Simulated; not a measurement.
# TeAs2: a relaxation, part 3 of 3

Aim: relax the cell and atoms of TeAs2.

DFT r2SCAN, scalar-relativistic, plane waves, PAW.

## 4. A reference point on a finer mesh

The input, input.yaml:

```yaml
crystal:
  lattice:
    - [-3.5659804307, 3.5659804307, 2.8698800079]
    - [3.5659804307, -3.5659804307, 2.8698800079]
    - [3.5659804307, 3.5659804307, -2.8698800079]
  atoms:
    - { symbol: Te, position: [0.75, 0.25, 0.5] }
    - { symbol: Te, position: [0.0, 0.0, 0.0] }
    - { symbol: As, position: [0.375, 0.625, 0.25] }
    - { symbol: As, position: [0.375, 0.125, 0.75] }
    - { symbol: As, position: [0.375, 0.625, 0.75] }
    - { symbol: As, position: [0.875, 0.625, 0.25] }
basis:
  ecutwfc: 500
kpoints:
  mp_grid: { grid: [12, 12, 12] }
hamiltonian:
  xc: r2scan
scf:
  occupations: { method: gaussian, width: 0.15 }
output:
  forces: true
  stress: true
  eigenvalues: true
  write_density: true
  write_potential: true
  elf: true
  volumetric_format: npy
```

Command:

```console
dft run input.yaml --threads 1 --pin off --max-ram 2560MiB --backend cpu --events-out ev --progress --plain --runs-dir out
```

The log of the run:

```text
Warning: RAYON_NUM_THREADS=1 ignored (pool sized by the plan → 1); use --threads N
Engine: dft, x86_64-unknown-linux-gnu
Pseudopotentials: kind: paw
Pseudopotential: Te, paw, valence charge 16, recommended cutoff 500 eV (meta_gga), Te.paw
Pseudopotential: As, paw, valence charge 15, recommended cutoff 500 eV (meta_gga), As.paw
Functional definition: r2SCAN
  parameter k0 = 0.174
  parameter k1 = 0.065
  parameter a1 = 4.9479
  exchange = r2scan_x(k0 = k0, k1 = k1, a1 = a1)
  correlation = r2scan_c
Crystal: 6 atoms, lattice volume = 145.976 Å³
Basis set: ecut = 500 eV, 3687 PW (Γ), exchange–correlation on 180×180×180 points (64 copies of the dense FFT grid, shifted against one another)
Bands: 56, of which v1, the nominal top of the filled ones, is band 46 counted from 1 (45 counted from 0)
Symmetry: 16 space group operations
Space group: I41/amd (ITA 141), of the structure as read, at distance tolerance 5.3e-5 Å
k-points: 163 of 1728
Non-local potential: Te, projectors of the file, l = 0: 2, l = 1: 2, l = 2: 2, l = 3: 2
Non-local potential: As, projectors of the file, l = 0: 2, l = 1: 2, l = 2: 3, l = 3: 1
PAW form: soft (Blöchl's): semilocal exchange-correlation on the pseudo side does not see the compensation charge
PAW frozen core: Te, regenerated for the run's functional (the file was generated under x = pbe(κ = 0.804, μ = 0.2195149727645171), c = pbe(β = 0.06672455060314922))
PAW frozen core: As, regenerated for the run's functional (the file was generated under x = pbe(κ = 0.804, μ = 0.2195149727645171), c = pbe(β = 0.06672455060314922))
PAW one-centre angular grid: Te, 590 points (default); XC on 160 Gauss nodes
PAW one-centre angular grid: As, 590 points (default); XC on 160 Gauss nodes
Initial density: superposition of atomic densities (neutral atoms: chi_scale 0, normalization atom), corrected by the library's trained network
Initial wavefunctions: pseudopotential atomic-orbital guess
Functional: x = r2scan, c = r2scan; τ floored in thin density (d = 2e-4 eV/Å³)
SCF iter   1: F=—  HF=-33446.334715 eV  |F-HF|=—  |Δ(HF+E_count)|=         —  Δρ=3.04e-3  dr2=2.08e-2  dr2_τ=3.71e-3  ethr=1.77e-3  ⟨swp⟩=7.0  Hψ=35038  notcnv=0
preconditioner: auto → Kerker (q_TF=auto, 2.526 Å⁻¹)  [metal: Δε(μ)=0.001 eV  Ē_g=9.539 eV  σ=0.150 eV  W_gap=0.00  n_scr=46 (ndim 8)  ℏωp=17.4 eV  f_vac=0.000  D(μ)=2.78/eV (n_scr^D=16)]
SCF iter   2: F=—  HF=-33446.371265 eV  |F-HF|=—  |Δ(HF+E_count)|=   3.66e-2  Δρ=1.93e-3  dr2=6.67e-3  dr2_τ=7.27e-5  ethr=2.27e-5  ⟨swp⟩=2.0  Hψ=16524  notcnv=0  defer=4
SCF iter   3: F=—  HF=-33446.372441 eV  |F-HF|=—  |Δ(HF+E_count)|=   1.18e-3  Δρ=1.19e-3  dr2=2.78e-3  dr2_τ=2.69e-5  ethr=7.25e-6  ⟨swp⟩=1.0  Hψ=8724  notcnv=0  defer=4
SCF iter   4: F=—  HF=-33446.373147 eV  |F-HF|=—  |Δ(HF+E_count)|=   7.05e-4  Δρ=2.39e-4  dr2=1.35e-4  dr2_τ=1.05e-6  ethr=3.03e-6  ⟨swp⟩=2.0  Hψ=11352  notcnv=0  defer=4
SCF iter   5: F=—  HF=-33446.373172 eV  |F-HF|=—  |Δ(HF+E_count)|=   2.51e-5  Δρ=8.84e-5  dr2=1.97e-5  dr2_τ=1.06e-7  ethr=1.47e-7  ⟨swp⟩=2.0  Hψ=10848  notcnv=0  defer=4
SCF iter   6: F=—  HF=-33446.373163 eV  |F-HF|=—  |Δ(HF+E_count)|=   8.54e-6  Δρ=2.28e-5  dr2=1.50e-6  dr2_τ=9.05e-9  ethr=2.14e-8  ⟨swp⟩=2.0  Hψ=14970  notcnv=0  defer=4
```

It took 4.7 min on 1 thread of AMD EPYC (Zen 3), shared host.

It was stopped at the time limit.

## 5. Outcome

What follows sums up all 3 parts. Changes of volume or cell count from the first structure of part 1.

| quantity | value |
| --- | --- |
| relaxed cell (conventional) | a = 7.132 Å, b = 7.132 Å, c = 5.740 Å, α = 90.00°, β = 90.00°, γ = 90.00° |
| space group (0.01 Å) | I4_1/amd (No. 141) |
| volume | 24.33 Å³/atom |
| formation energy (elements from runs with the same settings, not shown) | +0.27 eV/atom |
| gap on the mesh | none (metal) |

The relaxed volume is 1.9 % smaller than at the start. The runs treat Te without spin-orbit coupling.
